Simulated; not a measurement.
# Cl₂Ga₂H₆N₂: a spread of methods and bases, part 2 of 2

Gaussian basis; the settings change from run to run. The steps go on from the part before.

### 7 B3LYP/STO-3G

This run has charge -1, multiplicity 2, D4 dispersion.

in.yaml reads:

```yaml
crystal:
  periodic: [false, false, false]
  atoms:
    - {symbol: Cl, position_ang: [-1.763677, -1.779150, 1.645929]}
    - {symbol: Ga, position_ang: [0.043831, -1.371639, 0.516804]}
    - {symbol: N, position_ang: [0.686517, 0.428955, 1.109061]}
    - {symbol: Ga, position_ang: [0.272020, 1.285047, -0.651976]}
    - {symbol: Cl, position_ang: [-1.383867, 2.642067, -0.298972]}
    - {symbol: N, position_ang: [-0.536666, -0.470031, -1.173187]}
    - {symbol: H, position_ang: [1.153840, -2.449379, 0.346367]}
    - {symbol: H, position_ang: [0.111541, 0.806673, 1.855402]}
    - {symbol: H, position_ang: [1.650884, 0.480487, 1.414475]}
    - {symbol: H, position_ang: [1.511884, 1.718543, -1.487148]}
    - {symbol: H, position_ang: [-1.547837, -0.412873, -1.240695]}
    - {symbol: H, position_ang: [-0.198470, -0.878697, -2.036060]}
basis:
  gaussian: {orbitals: STO-3G}
total_charge: -1
magnetization: {spin_polarized: true, initial_magnetization: 1}
hamiltonian: {xc: {name: B3LYP}, dispersion: d4}
output: {forces: true}
```

The run is started by

```console
> dft run in.yaml --threads 4 --pin off --events-out ev --progress --plain --max-ram 11315MiB
```

The log of the run (excerpt; [...] marks lines left out):

```text
Functional definition: B3LYP
  name "B3LYP"
  cite "Stephens, Devlin, Chabalowski & Frisch, J. Phys. Chem. 98, 11623 (1994) doi:10.1021/j100096a001"
  cite "Becke, Phys. Rev. A 38, 3098 (1988) doi:10.1103/PhysRevA.38.3098"
  cite "Lee, Yang & Parr, Phys. Rev. B 37, 785 (1988) doi:10.1103/PhysRevB.37.785"
  cite "Vosko, Wilk & Nusair, Can. J. Phys. 58, 1200 (1980) doi:10.1139/p80-159"
[...]
797 factors; integrals over basis functions are off by at most 8.0e-5 eV
[...]
mean field -131335.87528339 eV, -4826.5043940110 hartree, gradient 3.0e-6 eV, S^2 0.756262; 14 other end points of the search recorded, 0 dependent functions left out
[...]
reference -131335.87552380 eV, -4826.5044028459 hartree; 59, 58 occupied and 11, 12 virtual orbitals, 797 factors
Total energy: -131336.64826022 eV, -4826.5328003857 hartree
[...]
Atom 2 at     0.686517     0.428955     1.109061 Å, force    -2.877921    -1.857728    -4.785998 eV/Å
Atom 3 at     0.272020     1.285047    -0.651976 Å, force     2.902713     3.150808    -2.797107 eV/Å
Atom 4 at    -1.383867     2.642067    -0.298972 Å, force     0.411001    -0.894637     0.132232 eV/Å
Atom 5 at    -0.536666    -0.470031    -1.173187 Å, force     2.368561     1.997462     5.004170 eV/Å
Atom 6 at     1.153840    -2.449379     0.346367 Å, force    -2.384083     2.810292     0.170464 eV/Å
Atom 7 at     0.111541     0.806673     1.855402 Å, force    -0.893980     0.759132     1.551081 eV/Å
Atom 8 at     1.650884     0.480487     1.414475 Å, force     1.727400     0.083886     0.528038 eV/Å
Atom 9 at     1.511884     1.718543    -1.487148 Å, force    -2.745910    -1.403898     2.024789 eV/Å
Atom 10 at    -1.547837    -0.412873    -1.240695 Å, force    -1.912872     0.010392    -0.349942 eV/Å
Atom 11 at    -0.198470    -0.878697    -2.036060 Å, force     0.622408    -0.728090    -1.533568 eV/Å
Dipole moment:     0.426954    -0.117072    -0.182761 e Å
```

It took 14 s on 4 threads of Arm Neoverse V2, shared host.

Largest force 5.886 eV/Å, ⟨S²⟩ 0.756.

### 8 r2SCAN/cc-pVTZ-DK

Set apart from the defaults: coordinates scaled by 1.05, D3(BJ) with three-body dispersion.

in.yaml reads:

```yaml
crystal:
  periodic: [false, false, false]
  atoms:
    - {symbol: Cl, position_ang: [-1.851861, -1.868108, 1.728225]}
    - {symbol: Ga, position_ang: [0.046022, -1.440221, 0.542644]}
    - {symbol: N, position_ang: [0.720843, 0.450403, 1.164514]}
    - {symbol: Ga, position_ang: [0.285621, 1.349299, -0.684575]}
    - {symbol: Cl, position_ang: [-1.453060, 2.774170, -0.313921]}
    - {symbol: N, position_ang: [-0.563499, -0.493533, -1.231846]}
    - {symbol: H, position_ang: [1.211532, -2.571848, 0.363685]}
    - {symbol: H, position_ang: [0.117118, 0.847007, 1.948172]}
    - {symbol: H, position_ang: [1.733428, 0.504511, 1.485199]}
    - {symbol: H, position_ang: [1.587478, 1.804470, -1.561505]}
    - {symbol: H, position_ang: [-1.625229, -0.433517, -1.302729]}
    - {symbol: H, position_ang: [-0.208394, -0.922632, -2.137863]}
basis:
  gaussian: {orbitals: cc-pVTZ-DK}
hamiltonian: {xc: {name: r2SCAN}, dispersion: d3bjatm}
output: {forces: true}
```

Launched as before.

The log of the run (excerpt; [...] marks lines left out):

```text
Functional definition: r2SCAN
  name "r2SCAN"
  cite "Furness, Kaplan, Ning, Perdew & Sun, J. Phys. Chem. Lett. 11, 8208 (2020) doi:10.1021/acs.jpclett.0c02405"
  cite "Furness, Kaplan, Ning, Perdew & Sun, J. Phys. Chem. Lett. 11, 9248 (2020) doi:10.1021/acs.jpclett.0c03077"
  parent r2scan
[...]
2012 factors; their error is unknown
[...]
mean field -133996.83539332 eV, -4924.2928743872 hartree, gradient 3.4e-5 eV, S^2 0.000000; 0 other end points of the search recorded, 0 dependent functions left out
[...]
reference -133996.83540937 eV, -4924.2928749771 hartree; 58, 58 occupied and 240, 240 virtual orbitals, 2012 factors
Total energy: -133996.93985672 eV, -4924.2967133464 hartree
Relativity: scalar
Atom 0 at    -1.851861    -1.868108     1.728225 Å, force     1.117040     0.292669    -0.713798 eV/Å
Atom 1 at     0.046022    -1.440221     0.542644 Å, force    -0.138339     0.289011    -0.039888 eV/Å
Atom 2 at     0.720843     0.450403     1.164514 Å, force     0.012779     0.224057     0.512227 eV/Å
Atom 3 at     0.285621     1.349299    -0.684575 Å, force    -0.180367    -0.201635     0.176302 eV/Å
Atom 4 at    -1.453060     2.774170    -0.313921 Å, force     1.016451    -0.877557    -0.199184 eV/Å
Atom 5 at    -0.563499    -0.493533    -1.231846 Å, force    -0.438541    -0.107369    -0.329972 eV/Å
Atom 6 at     1.211532    -2.571848     0.363685 Å, force    -0.886794     0.856323     0.138074 eV/Å
Atom 7 at     0.117118     0.847007     1.948172 Å, force     1.065963    -0.684045    -1.346878 eV/Å
Atom 8 at     1.733428     0.504511     1.485199 Å, force    -1.773935    -0.082247    -0.533257 eV/Å
Atom 9 at     1.587478     1.804470    -1.561505 Å, force    -0.989805    -0.341837     0.664976 eV/Å
Atom 10 at    -1.625229    -0.433517    -1.302729 Å, force     1.842521    -0.113377     0.102079 eV/Å
Atom 11 at    -0.208394    -0.922632    -2.137863 Å, force    -0.646971     0.746005     1.569319 eV/Å
Dipole moment:     0.760696    -0.208548    -0.325533 e Å
```

It took 11 s on 4 threads of Arm Neoverse V2, shared host.

Largest force 1.854 eV/Å, dipole 4.10 D.

### 9 RPA/cc-pVTZ

Set apart from the defaults: charge +1, multiplicity 2, the search for lower states set to light.

in.yaml reads:

```yaml
crystal:
  periodic: [false, false, false]
  atoms:
    - {symbol: Cl, position_ang: [-1.763677, -1.779150, 1.645929]}
    - {symbol: Ga, position_ang: [0.043831, -1.371639, 0.516804]}
    - {symbol: N, position_ang: [0.686517, 0.428955, 1.109061]}
    - {symbol: Ga, position_ang: [0.272020, 1.285047, -0.651976]}
    - {symbol: Cl, position_ang: [-1.383867, 2.642067, -0.298972]}
    - {symbol: N, position_ang: [-0.536666, -0.470031, -1.173187]}
    - {symbol: H, position_ang: [1.153840, -2.449379, 0.346367]}
    - {symbol: H, position_ang: [0.111541, 0.806673, 1.855402]}
    - {symbol: H, position_ang: [1.650884, 0.480487, 1.414475]}
    - {symbol: H, position_ang: [1.511884, 1.718543, -1.487148]}
    - {symbol: H, position_ang: [-1.547837, -0.412873, -1.240695]}
    - {symbol: H, position_ang: [-0.198470, -0.878697, -2.036060]}
basis:
  gaussian: {orbitals: cc-pVTZ}
total_charge: 1
magnetization: {spin_polarized: true, initial_magnetization: 1}
hamiltonian: {xc: {name: HF}}
correlation: {method: rpa}
scf: {lower_state_search: light}
```

The command is unchanged.

The log of the run (excerpt; [...] marks lines left out):

```text
Functional definition: HF
  name "HF"
  cite "Fock, Z. Phys. 61, 126 (1930) doi:10.1007/BF01340294"
  parent pbe
[...]
1774 factors; integrals over basis functions are off by at most 1.6e-3 eV
[...]
mean field -132735.04327376 eV, -4877.9228692670 hartree, gradient 3.3e-6 eV, S^2 0.761291; 20 other end points of the search recorded, 0 dependent functions left out
30 core orbitals not correlated: weight in the atoms' cores, before any rotation towards them, 1.000 or more for the frozen orbitals, at most 0.000 for the correlated occupied ones
reference -132735.04327376 eV, -4877.9228692670 hartree; 28, 27 occupied and 240, 241 virtual orbitals, 1774 factors
Total energy: -132770.53093085 eV, -4879.2270166105 hartree
```

Wall time 3.9 min (4 threads of Arm Neoverse V2, shared host); peak memory 1.5 GiB.

⟨S²⟩ 0.761.

### 10 PBE0/def2-TZVPD

Options: charge +1, multiplicity 2.

in.yaml, as its differences from that of step 9:

```diff
@@ -16,7 +16,6 @@
 basis:
-  gaussian: {orbitals: cc-pVTZ}
+  gaussian: {orbitals: def2-TZVPD}
 total_charge: 1
 magnetization: {spin_polarized: true, initial_magnetization: 1}
-hamiltonian: {xc: {name: HF}}
-correlation: {method: rpa}
-scf: {lower_state_search: light}
+hamiltonian: {xc: {name: PBE0}}
+output: {forces: true}
```

Same command.

The log of the run (excerpt; [...] marks lines left out):

```text
Functional definition: PBE0
  name "PBE0"
  cite "Adamo & Barone, J. Chem. Phys. 110, 6158 (1999) doi:10.1063/1.478522"
  cite "Perdew, Burke & Ernzerhof, Phys. Rev. Lett. 77, 3865 (1996) doi:10.1103/PhysRevLett.77.3865"
  parent pbe
[...]
2128 factors; their error is unknown
[...]
mean field -132852.19843069 eV, -4882.2282418734 hartree, gradient 7.1e-6 eV, S^2 0.756831; 7 other end points of the search recorded, 0 dependent functions left out
[...]
reference -132852.19848853 eV, -4882.2282439989 hartree; 58, 57 occupied and 270, 271 virtual orbitals, 2128 factors
Total energy: -132852.19848853 eV, -4882.2282439989 hartree
Atom 0 at    -1.763677    -1.779150     1.645929 Å, force     0.122009     0.074238    -0.094535 eV/Å
Atom 1 at     0.043831    -1.371639     0.516804 Å, force    -0.219523     0.063831     0.092444 eV/Å
Atom 2 at     0.686517     0.428955     1.109061 Å, force    -0.038960    -0.034502    -0.085555 eV/Å
Atom 3 at     0.272020     1.285047    -0.651976 Å, force    -0.220077     0.056727     0.095698 eV/Å
Atom 4 at    -1.383867     2.642067    -0.298972 Å, force     0.103892    -0.136149    -0.002106 eV/Å
Atom 5 at    -0.536666    -0.470031    -1.173187 Å, force     0.050298     0.031352     0.080759 eV/Å
Atom 6 at     1.153840    -2.449379     0.346367 Å, force     0.083933    -0.071572    -0.016733 eV/Å
Atom 7 at     0.111541     0.806673     1.855402 Å, force    -0.001791     0.081133     0.183983 eV/Å
Atom 8 at     1.650884     0.480487     1.414475 Å, force     0.161108     0.022654     0.082943 eV/Å
Atom 9 at     1.511884     1.718543    -1.487148 Å, force     0.092022     0.023321    -0.058581 eV/Å
Atom 10 at    -1.547837    -0.412873    -1.240695 Å, force    -0.161606    -0.036339    -0.114107 eV/Å
Atom 11 at    -0.198470    -0.878697    -2.036060 Å, force     0.028694    -0.074694    -0.164208 eV/Å
Dipole moment:     0.568613    -0.155891    -0.243327 e Å
```

Run time: 71 s. Hardware: 4 threads of Arm Neoverse V2, shared host; peak memory 2.5 GiB.

Largest force 0.247 eV/Å, ⟨S²⟩ 0.757.

### 11 The runs in one table

```
              level  charge  multiplicity               geometry  functions  energy (eV)     time
      revPBE0/6-31G       0             1  relaxed, point charge        114  -132851.720    3.1 s
        PBE0/STO-3G       0             1                relaxed         70  -131321.043    1.8 s
 wB97M-V/def2-TZVPD       0             1                relaxed        328  -132879.084     28 s
      wB97M-V/6-31G       1             2                relaxed        114  -132846.371  3.7 min
rPW86-PBE/def2-TZVP       0             1  relaxed, point charge        268  -132957.503    2.6 s
       B3LYP/STO-3G      -1             2                relaxed         70  -131336.648     14 s
  r2SCAN/cc-pVTZ-DK       0             1                 scaled        298  -133996.940     11 s
        RPA/cc-pVTZ       1             2                relaxed        298  -132770.531  3.9 min
    PBE0/def2-TZVPD       1             2                relaxed        328  -132852.198     71 s
```

### 12 What came out

This closing draws on all 2 parts.

| quantity | value |
| --- | --- |
| runs | 9 |
| quickest | PBE0/STO-3G, 1.8 s |
| slowest | RPA/cc-pVTZ, 3.9 min |
| spread of total energies, same state and geometry | 1558.0 eV |
| dipole, same state and geometry | 3.53 to 4.00 D |

In words: Run time spans a factor of 130, from PBE0/STO-3G to RPA/cc-pVTZ. The jobs differ in tasks and options as well as level. The totals spread over 1558 eV; they can't be compared across methods or bases. At the PBE0-D4/def2-TZVP geometry and in the same state, the sound runs without point charges leave forces up to 5.45 eV/Å (PBE0/STO-3G).
